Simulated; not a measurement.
# C₂H₆ClOY: single points with varied inputs

Aim: run C₂H₆ClOY under a spread of inputs, and see what each costs and gives.

The runs use an electronic-structure code, Gaussian basis; the settings change from run to run.

1 further run of the same task is left out (for a known fault of the program). Runs told in other sessions of the task aren't counted.

### Step 1. The geometry

The geometry comes from an earlier relaxation with PBE0-D4 in a triple-zeta def2 set; it is a stationary point, not always the lowest conformer. Y takes a core potential in def2 sets; no spin-orbit term is included.

SMILES `C[O][Y]([CH3])[Cl]`, 11 atoms, charge 0, spin multiplicity 1.

Atoms are counted from 1 here; the program's logs count them from 0.

Bond lengths: C1–O2 1.390 Å, C1–H6 1.097 Å, C1–H7 1.096 Å, C1–H8 1.096 Å, O2–Y3 1.991 Å, Y3–C4 2.347 Å, Y3–Cl5 2.487 Å, C4–H9 1.099 Å, C4–H10 1.098 Å, C4–H11 1.098 Å. Angles: O2–C1–H6 111.3°, O2–C1–H7 110.9°, O2–C1–H8 110.8°, H6–C1–H7 108.0°, H6–C1–H8 108.0°, H7–C1–H8 107.7°, C1–O2–Y3 174.5°, O2–Y3–C4 112.5°, O2–Y3–Cl5 124.6°, C4–Y3–Cl5 117.9°, Y3–C4–H9 111.2°, Y3–C4–H10 113.0°, Y3–C4–H11 113.6°, H9–C4–H10 106.1°, H9–C4–H11 105.5°, H10–C4–H11 106.9°.

### Step 2. PBE0/cc-pVTZ-DK

Options: coordinates scaled by 1.25, a grid of angular degree 47, finite nuclei, D4 dispersion.

Contents of in.yaml:

```yaml
crystal:
  periodic: [false, false, false]
  atoms:
    - {symbol: C, position_ang: [-2.283531, 2.057412, 0.419934]}
    - {symbol: O, position_ang: [-0.940344, 1.151584, -0.207058]}
    - {symbol: Y, position_ang: [1.118490, 0.047952, -1.064981]}
    - {symbol: C, position_ang: [1.567985, -2.586989, 0.143424]}
    - {symbol: Cl, position_ang: [3.578917, 1.554505, -2.221376]}
    - {symbol: H, position_ang: [-2.257871, 3.355093, -0.021181]}
    - {symbol: H, position_ang: [-2.264201, 2.075921, 1.789970]}
    - {symbol: H, position_ang: [-3.472789, 1.500371, 0.027604]}
    - {symbol: H, position_ang: [1.782684, -2.482148, 1.496553]}
    - {symbol: H, position_ang: [2.666976, -3.230185, -0.368676]}
    - {symbol: H, position_ang: [0.503684, -3.443527, 0.005788]}
basis:
  gaussian: {orbitals: cc-pVTZ-DK, final_grid: {core_spheres: 20, valence_spheres: 16, degree: 47}, nuclear_model: gaussian}
hamiltonian: {xc: {name: PBE0}, dispersion: d4}
```

Command:

```console
$ dft run in.yaml --threads 4 --pin off --events-out ev --progress --plain --max-ram 10444MiB
```

Output:

```text
Functional definition: PBE0
  name "PBE0"
  cite "Adamo & Barone, J. Chem. Phys. 110, 6158 (1999) doi:10.1063/1.478522"
  cite "Perdew, Burke & Ernzerhof, Phys. Rev. Lett. 77, 3865 (1996) doi:10.1103/PhysRevLett.77.3865"
  parent pbe
  parameter a = 0.25
  parameter kappa = 0.804
  parameter beta = 0.06672455060314922
  exchange = (1 - a)*pbe_x(kappa = kappa, mu = beta*pi^2/3) + a*exact_x
  correlation = pbe_c(beta = beta)
1854 factors; their error is unknown
mean field evaluation 1: about -108856.2135 eV, gradient 7.4e1 eV
mean field evaluation 2: about -108540.2231 eV, gradient 3.2e2 eV
mean field evaluation 4: about -108868.0222 eV, gradient 2.3e1 eV
mean field evaluation 8: about -108869.5369 eV, gradient 1.6e-1 eV
mean field evaluation 16: about -108869.8561 eV, gradient 3.5e-4 eV
mean field -108869.85613238 eV, -4000.8934182262 hartree, gradient 3.3e-5 eV, S^2 0.000000; 0 other end points of the search recorded, 0 dependent functions left out
reference -108869.85619586 eV, -4000.8934205587 hartree; 41, 41 occupied and 244, 244 virtual orbitals, 1854 factors
Total energy: -108870.03435725 eV, -4000.8999678691 hartree
Relativity: scalar
```

Wall time 2.8 s (4 threads of AMD EPYC 9R45, shared host); peak memory 0.8 GiB.

### Step 3. RPBE/def2-SVP

This run has charge +1, multiplicity 2, restricted open-shell orbitals, D3(BJ) with three-body dispersion.

Contents of in.yaml:

```yaml
crystal:
  periodic: [false, false, false]
  atoms:
    - {symbol: C, position_ang: [-1.826825, 1.645929, 0.335947]}
    - {symbol: O, position_ang: [-0.752275, 0.921267, -0.165646]}
    - {symbol: Y, position_ang: [0.894792, 0.038361, -0.851985]}
    - {symbol: C, position_ang: [1.254388, -2.069591, 0.114739]}
    - {symbol: Cl, position_ang: [2.863134, 1.243604, -1.777101]}
    - {symbol: H, position_ang: [-1.806297, 2.684074, -0.016945]}
    - {symbol: H, position_ang: [-1.811361, 1.660737, 1.431976]}
    - {symbol: H, position_ang: [-2.778232, 1.200296, 0.022083]}
    - {symbol: H, position_ang: [1.426147, -1.985719, 1.197242]}
    - {symbol: H, position_ang: [2.133581, -2.584148, -0.294941]}
    - {symbol: H, position_ang: [0.402948, -2.754821, 0.004630]}
basis:
  gaussian: {orbitals: def2-SVP}
total_charge: 1
magnetization: {spin_polarized: false, initial_magnetization: 1}
hamiltonian: {xc: {name: RPBE}, dispersion: d3bjatm}
output: {forces: true}
```

Launched as before.

Output:

```text
Functional definition: RPBE
  name "RPBE"
  cite "Hammer, Hansen & Nørskov, Phys. Rev. B 59, 7413 (1999) doi:10.1103/PhysRevB.59.7413"
  cite "Perdew, Burke & Ernzerhof, Phys. Rev. Lett. 77, 3865 (1996) doi:10.1103/PhysRevLett.77.3865"
  parameter kappa = 0.804
  parameter beta = 0.06672455060314922
  exchange = rpbe_x(kappa = kappa, mu = beta*pi^2/3)
  correlation = pbe_c(beta = beta)
1291 factors; their error is unknown
mean field evaluation 1: about -17742.4021 eV, gradient 1.1e2 eV
mean field evaluation 2: about -17382.4807 eV, gradient 3.0e2 eV
mean field evaluation 4: about -17746.8415 eV, gradient 9.9e1 eV
mean field evaluation 8: about -17771.9131 eV, gradient 1.1e1 eV
mean field evaluation 16: about -17772.4339 eV, gradient 8.0e-1 eV
mean field evaluation 32: about -17604.6957 eV, gradient 8.5e1 eV
mean field evaluation 64: about -17772.2058 eV, gradient 4.2e0 eV
mean field evaluation 96: about -17735.2220 eV, gradient 6.2e1 eV
mean field -17772.40036950 eV, -653.1236670136 hartree, gradient 1.9e-5 eV, S^2 0.750000; 11 other end points of the search recorded, 0 dependent functions left out
the calculation of the forces begins
reference -17772.40044655 eV, -653.1236698450 hartree; 27, 26 occupied and 94, 95 virtual orbitals, 1291 factors
Total energy: -17773.74899185 eV, -653.1732279708 hartree
Atom 0 at    -1.826825     1.645929     0.335947 Å, force    -0.228680    -0.373721     0.108014 eV/Å
Atom 1 at    -0.752275     0.921267    -0.165646 Å, force     0.270411     0.027122    -0.169861 eV/Å
Atom 2 at     0.894792     0.038361    -0.851985 Å, force     0.609519     0.459288    -0.349000 eV/Å
Atom 3 at     1.254388    -2.069591     0.114739 Å, force     0.370584    -1.789557     0.733292 eV/Å
Atom 4 at     2.863134     1.243604    -1.777101 Å, force    -0.630587    -0.262512     0.266415 eV/Å
Atom 5 at    -1.806297     2.684074    -0.016945 Å, force     0.104817     0.624740    -0.219506 eV/Å
Atom 6 at    -1.811361     1.660737     1.431976 Å, force     0.170252     0.118656     0.563853 eV/Å
Atom 7 at    -2.778232     1.200296     0.022083 Å, force    -0.414909    -0.179641    -0.296975 eV/Å
Atom 8 at     1.426147    -1.985719     1.197242 Å, force     0.007958     0.845465     0.468423 eV/Å
Atom 9 at     2.133581    -2.584148    -0.294941 Å, force     0.514069     0.315205    -0.644001 eV/Å
Atom 10 at     0.402948    -2.754821     0.004630 Å, force    -0.773435     0.214956    -0.460652 eV/Å
Dipole moment:    -0.768445    -0.720737     0.348179 e Å
```

It took 3.2 s on 4 threads of AMD EPYC 9R45, shared host.

Largest force 1.969 eV/Å.

### Step 4. CAM-B3LYP/def2-TZVP

Options: charge -1, multiplicity 2, coordinates scaled by 1.12, D3(BJ) dispersion.

Contents of in.yaml:

```yaml
crystal:
  periodic: [false, false, false]
  atoms:
    - {symbol: C, position_ang: [-2.046044, 1.843441, 0.376261]}
    - {symbol: O, position_ang: [-0.842548, 1.031819, -0.185524]}
    - {symbol: Y, position_ang: [1.002167, 0.042965, -0.954223]}
    - {symbol: C, position_ang: [1.404914, -2.317942, 0.128508]}
    - {symbol: Cl, position_ang: [3.206710, 1.392837, -1.990353]}
    - {symbol: H, position_ang: [-2.023052, 3.006163, -0.018978]}
    - {symbol: H, position_ang: [-2.028724, 1.860025, 1.603813]}
    - {symbol: H, position_ang: [-3.111619, 1.344332, 0.024733]}
    - {symbol: H, position_ang: [1.597285, -2.224005, 1.340911]}
    - {symbol: H, position_ang: [2.389610, -2.894246, -0.330334]}
    - {symbol: H, position_ang: [0.451301, -3.085400, 0.005186]}
basis:
  gaussian: {orbitals: def2-TZVP}
total_charge: -1
magnetization: {spin_polarized: true, initial_magnetization: 1}
hamiltonian: {xc: {name: CAM-B3LYP}, dispersion: d3bj}
output: {forces: true}
```

The command is unchanged.

Output:

```text
Functional definition: CAM-B3LYP
  name "CAM-B3LYP"
  cite "Yanai, Tew & Handy, Chem. Phys. Lett. 393, 51 (2004) doi:10.1016/j.cplett.2004.06.011"
  cite "Iikura, Tsuneda, Yanai & Hirao, J. Chem. Phys. 115, 3540 (2001) doi:10.1063/1.1383587"
  cite "Becke, Phys. Rev. A 38, 3098 (1988) doi:10.1103/PhysRevA.38.3098"
  cite "Lee, Yang & Parr, Phys. Rev. B 37, 785 (1988) doi:10.1103/PhysRevB.37.785"
  cite "Vosko, Wilk & Nusair, Can. J. Phys. 58, 1200 (1980) doi:10.1139/p80-159"
  parameter alpha = 0.19
  parameter beta = 0.46
  parameter omega = 0.33/bohr
  parameter ac = 0.81
  # Exact exchange under (alpha + beta erf(omega r))/r, Becke's under what is left of 1/r.
  exchange = (1 - alpha - beta)*b88_x + beta*b88_x_sr(omega) + alpha*exact_x + beta*exact_x_lr(omega)
  correlation = (1 - ac)*vwn5_c + ac*lyp_c
1405 factors; their error is unknown
397 factors; integrals over basis functions are off by at most 3.0e-5 eV
mean field evaluation 1: about -17780.4556 eV, gradient 3.3e1 eV
mean field evaluation 2: about -17774.2951 eV, gradient 5.3e1 eV
mean field evaluation 4: about -17786.1591 eV, gradient 3.2e0 eV
mean field evaluation 8: about -17786.2587 eV, gradient 2.0e-1 eV
mean field evaluation 16: about -17786.2886 eV, gradient 2.0e-3 eV
mean field evaluation 32: about -17785.6157 eV, gradient 3.3e0 eV
mean field -17786.28857551 eV, -653.6340491706 hartree, gradient 4.5e-5 eV, S^2 0.750801; 4 other end points of the search recorded, 0 dependent functions left out
the calculation of the forces begins
reference -17786.28875557 eV, -653.6340557875 hartree; 28, 27 occupied and 178, 179 virtual orbitals, 1405 factors
Total energy: -17786.45640942 eV, -653.6402169529 hartree
Atom 0 at    -2.046044     1.843441     0.376261 Å, force     0.844821    -0.601694    -0.376178 eV/Å
Atom 1 at    -0.842548     1.031819    -0.185524 Å, force    -1.927689     1.562026     0.981771 eV/Å
Atom 2 at     1.002167     0.042965    -0.954223 Å, force    -0.729653     0.355509     0.809065 eV/Å
Atom 3 at     1.404914    -2.317942     0.128508 Å, force     0.299234    -1.514398     0.861149 eV/Å
Atom 4 at     3.206710     1.392837    -1.990353 Å, force    -0.940216    -0.569563     0.462719 eV/Å
Atom 5 at    -2.023052     3.006163    -0.018978 Å, force     0.043642    -3.000617     0.947760 eV/Å
Atom 6 at    -2.028724     1.860025     1.603813 Å, force     0.061238    -0.097776    -3.134010 eV/Å
Atom 7 at    -3.111619     1.344332     0.024733 Å, force     2.795675     1.196760     0.826964 eV/Å
Atom 8 at     1.597285    -2.224005     1.340911 Å, force    -0.413887    -0.342997    -2.863365 eV/Å
Atom 9 at     2.389610    -2.894246    -0.330334 Å, force    -2.398946     1.252396     1.180002 eV/Å
Atom 10 at     0.451301    -3.085400     0.005186 Å, force     2.365780     1.760354     0.304122 eV/Å
Dipole moment:    -0.547318     0.372840     0.316151 e Å
```

It took 3.7 s on 4 threads of AMD EPYC 9R45, shared host; peak memory 0.81 GiB.

Largest force 3.151 eV/Å, ⟨S²⟩ 0.751.

### Step 5. revPBE/def2-TZVPP

Set apart from the defaults: unrestricted orbitals, D4 dispersion, relativity set to scalar.

Contents of in.yaml:

```yaml
crystal:
  periodic: [false, false, false]
  atoms:
    - {symbol: C, position_ang: [-1.826825, 1.645929, 0.335947]}
    - {symbol: O, position_ang: [-0.752275, 0.921267, -0.165646]}
    - {symbol: Y, position_ang: [0.894792, 0.038361, -0.851985]}
    - {symbol: C, position_ang: [1.254388, -2.069591, 0.114739]}
    - {symbol: Cl, position_ang: [2.863134, 1.243604, -1.777101]}
    - {symbol: H, position_ang: [-1.806297, 2.684074, -0.016945]}
    - {symbol: H, position_ang: [-1.811361, 1.660737, 1.431976]}
    - {symbol: H, position_ang: [-2.778232, 1.200296, 0.022083]}
    - {symbol: H, position_ang: [1.426147, -1.985719, 1.197242]}
    - {symbol: H, position_ang: [2.133581, -2.584148, -0.294941]}
    - {symbol: H, position_ang: [0.402948, -2.754821, 0.004630]}
basis:
  gaussian: {orbitals: def2-TZVPP}
magnetization: {spin_polarized: true, initial_magnetization: 0}
hamiltonian: {xc: {name: revPBE}, dispersion: d4, pseudopotentials: {relativity: scalar}}
output: {forces: true}
```

Same command.

Output:

```text
Functional definition: revPBE
  name "revPBE"
  cite "Zhang & Yang, Phys. Rev. Lett. 80, 890 (1998) doi:10.1103/PhysRevLett.80.890"
  cite "Perdew, Burke & Ernzerhof, Phys. Rev. Lett. 77, 3865 (1996) doi:10.1103/PhysRevLett.77.3865"
  parameter kappa = 1.245
  parameter beta = 0.06672455060314922
  exchange = pbe_x(kappa = kappa, mu = beta*pi^2/3)
  correlation = pbe_c(beta = beta)
1508 factors; their error is unknown
mean field evaluation 1: about -17803.5186 eV, gradient 6.8e1 eV
mean field evaluation 2: about -17628.9446 eV, gradient 1.8e2 eV
mean field evaluation 4: about -17821.6711 eV, gradient 2.4e1 eV
mean field evaluation 8: about -17823.8600 eV, gradient 3.2e-1 eV
mean field evaluation 16: about -17823.8326 eV, gradient 5.2e-3 eV
mean field -17823.83258411 eV, -655.0137660385 hartree, gradient 1.2e-5 eV, S^2 0.000000; 0 other end points of the search recorded, 0 dependent functions left out
the calculation of the forces begins
reference -17823.83267404 eV, -655.0137693431 hartree; 27, 27 occupied and 248, 248 virtual orbitals, 1508 factors
Total energy: -17824.34509348 eV, -655.0326004102 hartree
Relativity: scalar
Atom 0 at    -1.826825     1.645929     0.335947 Å, force    -0.296201     0.215387     0.134106 eV/Å
Atom 1 at    -0.752275     0.921267    -0.165646 Å, force     0.298297    -0.263912    -0.128156 eV/Å
Atom 2 at     0.894792     0.038361    -0.851985 Å, force     0.107876    -0.072063    -0.164846 eV/Å
Atom 3 at     1.254388    -2.069591     0.114739 Å, force    -0.020456     0.111157    -0.046928 eV/Å
Atom 4 at     2.863134     1.243604    -1.777101 Å, force     0.137412     0.082488    -0.052000 eV/Å
Atom 5 at    -1.806297     2.684074    -0.016945 Å, force    -0.015539     0.261029    -0.074210 eV/Å
Atom 6 at    -1.811361     1.660737     1.431976 Å, force    -0.013084     0.013582     0.266103 eV/Å
Atom 7 at    -2.778232     1.200296     0.022083 Å, force    -0.238979    -0.095389    -0.066033 eV/Å
Atom 8 at     1.426147    -1.985719     1.197242 Å, force     0.037635     0.010263     0.243542 eV/Å
Atom 9 at     2.133581    -2.584148    -0.294941 Å, force     0.192331    -0.109706    -0.091118 eV/Å
Atom 10 at     0.402948    -2.754821     0.004630 Å, force    -0.189293    -0.152836    -0.020459 eV/Å
Dipole moment:    -0.661750    -0.074789    -0.081523 e Å
```

Run time: 2.1 s. Hardware: 4 threads of AMD EPYC 9R45, shared host.

Largest force 0.418 eV/Å, dipole 3.22 D, ⟨S²⟩ 0.000.

(Part 1 of 2 ends here.)
